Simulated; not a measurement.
# C₂H₆FGaO: one molecule under many settings

Aim: run C₂H₆FGaO under a spread of inputs, and see what each costs and gives.

Program: an electronic-structure code, Gaussian basis. Level of theory: the settings change from run to run. These are calculated values, not measurements.

### 1 The geometry

The geometry comes from an earlier relaxation with PBE0-D4 in a triple-zeta def2 set; it is a stationary point, not always the lowest conformer.

SMILES `C[CH2][Ga]([OH])[F]`, 11 atoms, charge 0, spin multiplicity 1.

Atoms are counted from 1 here; the program's logs count them from 0.

Bond lengths: C1–C2 1.524 Å, C1–H6 1.093 Å, C1–H7 1.093 Å, C1–H8 1.093 Å, C2–Ga3 1.956 Å, C2–H9 1.094 Å, C2–H10 1.094 Å, Ga3–O4 1.780 Å, Ga3–F5 1.754 Å, O4–H11 0.959 Å. Angles: C2–C1–H6 111.2°, C2–C1–H7 111.9°, C2–C1–H8 111.9°, H6–C1–H7 107.1°, H6–C1–H8 107.1°, H7–C1–H8 107.3°, C1–C2–Ga3 114.8°, C1–C2–H9 111.3°, C1–C2–H10 111.3°, Ga3–C2–H9 106.6°, Ga3–C2–H10 106.6°, H9–C2–H10 105.7°, C2–Ga3–O4 129.4°, C2–Ga3–F5 120.7°, O4–Ga3–F5 110.0°, Ga3–O4–H11 114.2°.

### 2 revPBE/def2-SVPD

This run has coordinates scaled by 1.25, D3(BJ) dispersion.

Contents of in.yaml:

```yaml
crystal:
  periodic: [false, false, false]
  atoms:
    - {symbol: C, position_ang: [1.432948, 1.086418, 0.130947]}
    - {symbol: C, position_ang: [-0.265794, 0.871814, -0.703703]}
    - {symbol: Ga, position_ang: [-1.454437, -1.177630, -0.097873]}
    - {symbol: O, position_ang: [-0.836244, -2.812443, 1.278482]}
    - {symbol: F, position_ang: [-3.427371, -1.618226, -0.946973]}
    - {symbol: H, position_ang: [2.030623, 2.252100, -0.258872]}
    - {symbol: H, position_ang: [1.330637, 1.122477, 1.492681]}
    - {symbol: H, position_ang: [2.288526, 0.069838, -0.186290]}
    - {symbol: H, position_ang: [-1.101354, 1.911900, -0.403483]}
    - {symbol: H, position_ang: [-0.152562, 0.869964, -2.066510]}
    - {symbol: H, position_ang: [0.236906, -2.647462, 1.787343]}
basis:
  gaussian: {orbitals: def2-SVPD}
hamiltonian: {xc: {name: revPBE}, dispersion: d3bj}
output: {forces: true}
```

The run is started by

```console
dft run in.yaml --threads 4 --pin off --events-out ev --progress --plain --max-ram 10444MiB
```

Output, cut to the lines that bear on the results:

```text
Functional definition: revPBE
  name "revPBE"
  cite "Zhang & Yang, Phys. Rev. Lett. 80, 890 (1998) doi:10.1103/PhysRevLett.80.890"
  cite "Perdew, Burke & Ernzerhof, Phys. Rev. Lett. 77, 3865 (1996) doi:10.1103/PhysRevLett.77.3865"
[...]
1507 factors; their error is unknown
[...]
mean field -59290.80211972 eV, -2178.8967891507 hartree, gradient 1.9e-5 eV, S^2 0.000000; 0 other end points of the search recorded, 0 dependent functions left out
[...]
reference -59290.80219788 eV, -2178.8967920230 hartree; 33, 33 occupied and 139, 139 virtual orbitals, 1507 factors
Total energy: -59291.25502881 eV, -2178.9134332526 hartree
Atom 0 at     1.432948     1.086418     0.130947 Å, force     0.737185    -0.073109     0.466467 eV/Å
Atom 1 at    -0.265794     0.871814    -0.703703 Å, force     0.426576     2.008382    -1.015139 eV/Å
Atom 2 at    -1.454437    -1.177630    -0.097873 Å, force    -0.524637    -0.845450     0.230306 eV/Å
Atom 3 at    -0.836244    -2.812443     1.278482 Å, force     3.430635     2.387295     0.462105 eV/Å
Atom 4 at    -3.427371    -1.618226    -0.946973 Å, force     2.816877     0.655111     1.195989 eV/Å
Atom 5 at     2.030623     2.252100    -0.258872 Å, force    -1.999813    -3.440254     1.015818 eV/Å
Atom 6 at     1.330637     1.122477     1.492681 Å, force     0.111566    -0.131734    -4.138862 eV/Å
Atom 7 at     2.288526     0.069838    -0.186290 Å, force    -2.733443     2.994854     0.847947 eV/Å
Atom 8 at    -1.101354     1.911900    -0.403483 Å, force     2.463758    -3.107079    -0.712790 eV/Å
Atom 9 at    -0.152562     0.869964    -2.066510 Å, force    -0.236136    -0.142188     4.019428 eV/Å
Atom 10 at     0.236906    -2.647462     1.787343 Å, force    -4.492567    -0.305828    -2.371269 eV/Å
Dipole moment:     1.058259     0.834608     0.080811 e Å
```

Run time: 2.4 s. Hardware: 4 threads of Arm Neoverse V1, shared host.

Largest force 5.089 eV/Å, dipole 6.49 D.

### 3 rPW86-PBE/ANO-RCC-VTZP

This run has D4 dispersion.

Contents of in.yaml:

```yaml
crystal:
  periodic: [false, false, false]
  atoms:
    - {symbol: C, position_ang: [1.146358, 0.869134, 0.104758]}
    - {symbol: C, position_ang: [-0.212635, 0.697451, -0.562962]}
    - {symbol: Ga, position_ang: [-1.163550, -0.942104, -0.078298]}
    - {symbol: O, position_ang: [-0.668996, -2.249954, 1.022786]}
    - {symbol: F, position_ang: [-2.741897, -1.294581, -0.757578]}
    - {symbol: H, position_ang: [1.624498, 1.801680, -0.207098]}
    - {symbol: H, position_ang: [1.064509, 0.897982, 1.194145]}
    - {symbol: H, position_ang: [1.830821, 0.055870, -0.149032]}
    - {symbol: H, position_ang: [-0.881083, 1.529520, -0.322787]}
    - {symbol: H, position_ang: [-0.122050, 0.695971, -1.653208]}
    - {symbol: H, position_ang: [0.189525, -2.117969, 1.429875]}
basis:
  gaussian: {orbitals: ANO-RCC-VTZP}
hamiltonian: {xc: {name: rPW86-PBE}, dispersion: d4}
```

The command is unchanged.

Output:

```text
Functional definition: rPW86-PBE
  name "rPW86-PBE"
  cite "Murray, Lee & Langreth, J. Chem. Theory Comput. 5, 2754 (2009) doi:10.1021/ct900365q"
  cite "Perdew, Burke & Ernzerhof, Phys. Rev. Lett. 77, 3865 (1996) doi:10.1103/PhysRevLett.77.3865"
  parent pbe
  exchange = rpw86_x
  correlation = pbe_c
1649 factors; their error is unknown
mean field evaluation 1: about -59855.3304 eV, gradient 1.1e2 eV
mean field evaluation 2: about -59752.7065 eV, gradient 2.4e2 eV
mean field evaluation 4: about -59877.7000 eV, gradient 2.8e1 eV
mean field evaluation 8: about -59879.2396 eV, gradient 6.5e-1 eV
mean field evaluation 16: about -59879.2037 eV, gradient 2.0e-4 eV
mean field -59879.20373943 eV, -2200.5201498421 hartree, gradient 5.4e-5 eV, S^2 0.000000; 0 other end points of the search recorded, 0 dependent functions left out
reference -59879.20391230 eV, -2200.5201561949 hartree; 33, 33 occupied and 214, 214 virtual orbitals, 1649 factors
Total energy: -59879.42941539 eV, -2200.5284432805 hartree
Relativity: scalar
```

Wall time 12 s (4 threads of Arm Neoverse V1, shared host); peak memory 0.52 GiB.

### 4 BHLYP/def2-TZVP

Set apart from the defaults: charge +1, multiplicity 2.

in.yaml, as its differences from that of step 3:

```diff
@@ -15,3 +15,5 @@
 basis:
-  gaussian: {orbitals: ANO-RCC-VTZP}
-hamiltonian: {xc: {name: rPW86-PBE}, dispersion: d4}
+  gaussian: {orbitals: def2-TZVP}
+total_charge: 1
+magnetization: {spin_polarized: true, initial_magnetization: 1}
+hamiltonian: {xc: {name: BHLYP}}
```

The command is unchanged.

Output:

```text
Functional definition: BHLYP
  name "BHLYP"
  cite "Becke, J. Chem. Phys. 98, 1372 (1993) doi:10.1063/1.464304"
  cite "Becke, Phys. Rev. A 38, 3098 (1988) doi:10.1103/PhysRevA.38.3098"
  cite "Lee, Yang & Parr, Phys. Rev. B 37, 785 (1988) doi:10.1103/PhysRevB.37.785"
  parameter a = 0.5
  exchange = (1 - a)*b88_x + a*exact_x
  correlation = lyp_c
1511 factors; their error is unknown
mean field evaluation 1: about -59288.2183 eV, gradient 6.8e1 eV
mean field evaluation 2: about -59265.6942 eV, gradient 1.0e2 eV
mean field evaluation 4: about -59303.6469 eV, gradient 6.2e0 eV
mean field evaluation 8: about -59303.8183 eV, gradient 3.8e-1 eV
mean field evaluation 16: about -59304.2374 eV, gradient 9.3e-3 eV
mean field evaluation 32: about -59303.9918 eV, gradient 1.3e0 eV
mean field -59304.23736089 eV, -2179.3905251568 hartree, gradient 2.6e-5 eV, S^2 0.775251; 4 other end points of the search recorded, 0 dependent functions left out
reference -59304.23753253 eV, -2179.3905314644 hartree; 33, 32 occupied and 175, 176 virtual orbitals, 1511 factors
Total energy: -59304.23753253 eV, -2179.3905314644 hartree
```

Run time: 11 s. Hardware: 4 threads of Arm Neoverse V1, shared host; peak memory 0.78 GiB.

⟨S²⟩ 0.775.

### 5 PBE/STO-3G

This run has D3(BJ) with three-body dispersion, the search for lower states set to light.

in.yaml, as its differences from that of step 4:

```diff
@@ -15,5 +15,5 @@
 basis:
-  gaussian: {orbitals: def2-TZVP}
-total_charge: 1
-magnetization: {spin_polarized: true, initial_magnetization: 1}
-hamiltonian: {xc: {name: BHLYP}}
+  gaussian: {orbitals: STO-3G}
+hamiltonian: {xc: {name: PBE}, dispersion: d3bjatm}
+scf: {lower_state_search: light}
+output: {forces: true}
```

The command is unchanged.

Output, cut to the lines that bear on the results:

```text
Functional definition: PBE
  name "PBE"
  cite "Perdew, Burke & Ernzerhof, Phys. Rev. Lett. 77, 3865 (1996) doi:10.1103/PhysRevLett.77.3865"
  parent pbe
[...]
554 factors; integrals over basis functions are off by at most 5.2e-5 eV
[...]
mean field -58588.68197436 eV, -2153.0943497228 hartree, gradient 1.8e-5 eV, S^2 0.000000; 4 other end points of the search recorded, 0 dependent functions left out
[...]
reference -58588.68199922 eV, -2153.0943506364 hartree; 33, 33 occupied and 11, 11 virtual orbitals, 554 factors
Total energy: -58588.86806804 eV, -2153.1011885394 hartree
Atom 0 at     1.146358     0.869134     0.104758 Å, force     0.503514     0.204746     0.159044 eV/Å
Atom 1 at    -0.212635     0.697451    -0.562962 Å, force    -2.411588    -2.804045     0.380972 eV/Å
Atom 2 at    -1.163550    -0.942104    -0.078298 Å, force     0.841018    -0.915872     1.053313 eV/Å
Atom 3 at    -0.668996    -2.249954     1.022786 Å, force    -5.493582     1.467772    -4.052626 eV/Å
Atom 4 at    -2.741897    -1.294581    -0.757578 Å, force     2.363404     0.149345     1.254082 eV/Å
Atom 5 at     1.624498     1.801680    -0.207098 Å, force     0.271110     0.523339    -0.173467 eV/Å
Atom 6 at     1.064509     0.897982     1.194145 Å, force    -0.103151     0.002058     0.530274 eV/Å
Atom 7 at     1.830821     0.055870    -0.149032 Å, force     0.289038    -0.428504    -0.156864 eV/Å
Atom 8 at    -0.881083     1.529520    -0.322787 Å, force    -0.100670     0.600100     0.164482 eV/Å
Atom 9 at    -0.122050     0.695971    -1.653208 Å, force     0.296290     0.163934    -0.531651 eV/Å
Atom 10 at     0.189525    -2.117969     1.429875 Å, force     3.544618     1.037127     1.372442 eV/Å
Dipole moment:     0.238842     0.032324     0.115978 e Å
```

Run time: 1.4 s. Hardware: 4 threads of Arm Neoverse V1, shared host.

Largest force 6.983 eV/Å, dipole 1.28 D.

### 6 r2SCAN/def2-mTZVP

in.yaml, as its differences from that of step 5:

```diff
@@ -15,5 +15,4 @@
 basis:
-  gaussian: {orbitals: STO-3G}
-hamiltonian: {xc: {name: PBE}, dispersion: d3bjatm}
-scf: {lower_state_search: light}
+  gaussian: {orbitals: def2-mTZVP}
+hamiltonian: {xc: {name: r2SCAN}}
 output: {forces: true}
```

The command is unchanged.

Output, cut to the lines that bear on the results:

```text
Functional definition: r2SCAN
  name "r2SCAN"
  cite "Furness, Kaplan, Ning, Perdew & Sun, J. Phys. Chem. Lett. 11, 8208 (2020) doi:10.1021/acs.jpclett.0c02405"
  cite "Furness, Kaplan, Ning, Perdew & Sun, J. Phys. Chem. Lett. 11, 9248 (2020) doi:10.1021/acs.jpclett.0c03077"
  parent r2scan
[...]
1302 factors; their error is unknown
[...]
mean field -59314.69259812 eV, -2179.7747480381 hartree, gradient 2.0e-5 eV, S^2 0.000000; 0 other end points of the search recorded, 0 dependent functions left out
[...]
reference -59314.69261113 eV, -2179.7747485162 hartree; 33, 33 occupied and 102, 102 virtual orbitals, 1302 factors
Total energy: -59314.69261113 eV, -2179.7747485162 hartree
Atom 0 at     1.146358     0.869134     0.104758 Å, force     0.049591    -0.014712     0.037579 eV/Å
Atom 1 at    -0.212635     0.697451    -0.562962 Å, force    -0.075158    -0.003129    -0.040815 eV/Å
Atom 2 at    -1.163550    -0.942104    -0.078298 Å, force     0.080691     0.073122     0.000258 eV/Å
Atom 3 at    -0.668996    -2.249954     1.022786 Å, force    -0.317920    -0.163870    -0.078635 eV/Å
Atom 4 at    -2.741897    -1.294581    -0.757578 Å, force    -0.111055    -0.041480    -0.037376 eV/Å
Atom 5 at     1.624498     1.801680    -0.207098 Å, force     0.016446     0.029448    -0.009119 eV/Å
Atom 6 at     1.064509     0.897982     1.194145 Å, force     0.002831     0.005007     0.028851 eV/Å
Atom 7 at     1.830821     0.055870    -0.149032 Å, force     0.023193    -0.016977    -0.006541 eV/Å
Atom 8 at    -0.881083     1.529520    -0.322787 Å, force    -0.011181     0.053774    -0.002207 eV/Å
Atom 9 at    -0.122050     0.695971    -1.653208 Å, force     0.013874     0.026060    -0.046386 eV/Å
Atom 10 at     0.189525    -2.117969     1.429875 Å, force     0.328689     0.052757     0.154390 eV/Å
Dipole moment:     0.706751     0.518818     0.078141 e Å
```

Wall time 3.3 s (4 threads of Arm Neoverse V1, shared host).

Largest force 0.367 eV/Å, dipole 4.23 D.

[end of part 1 of 2]
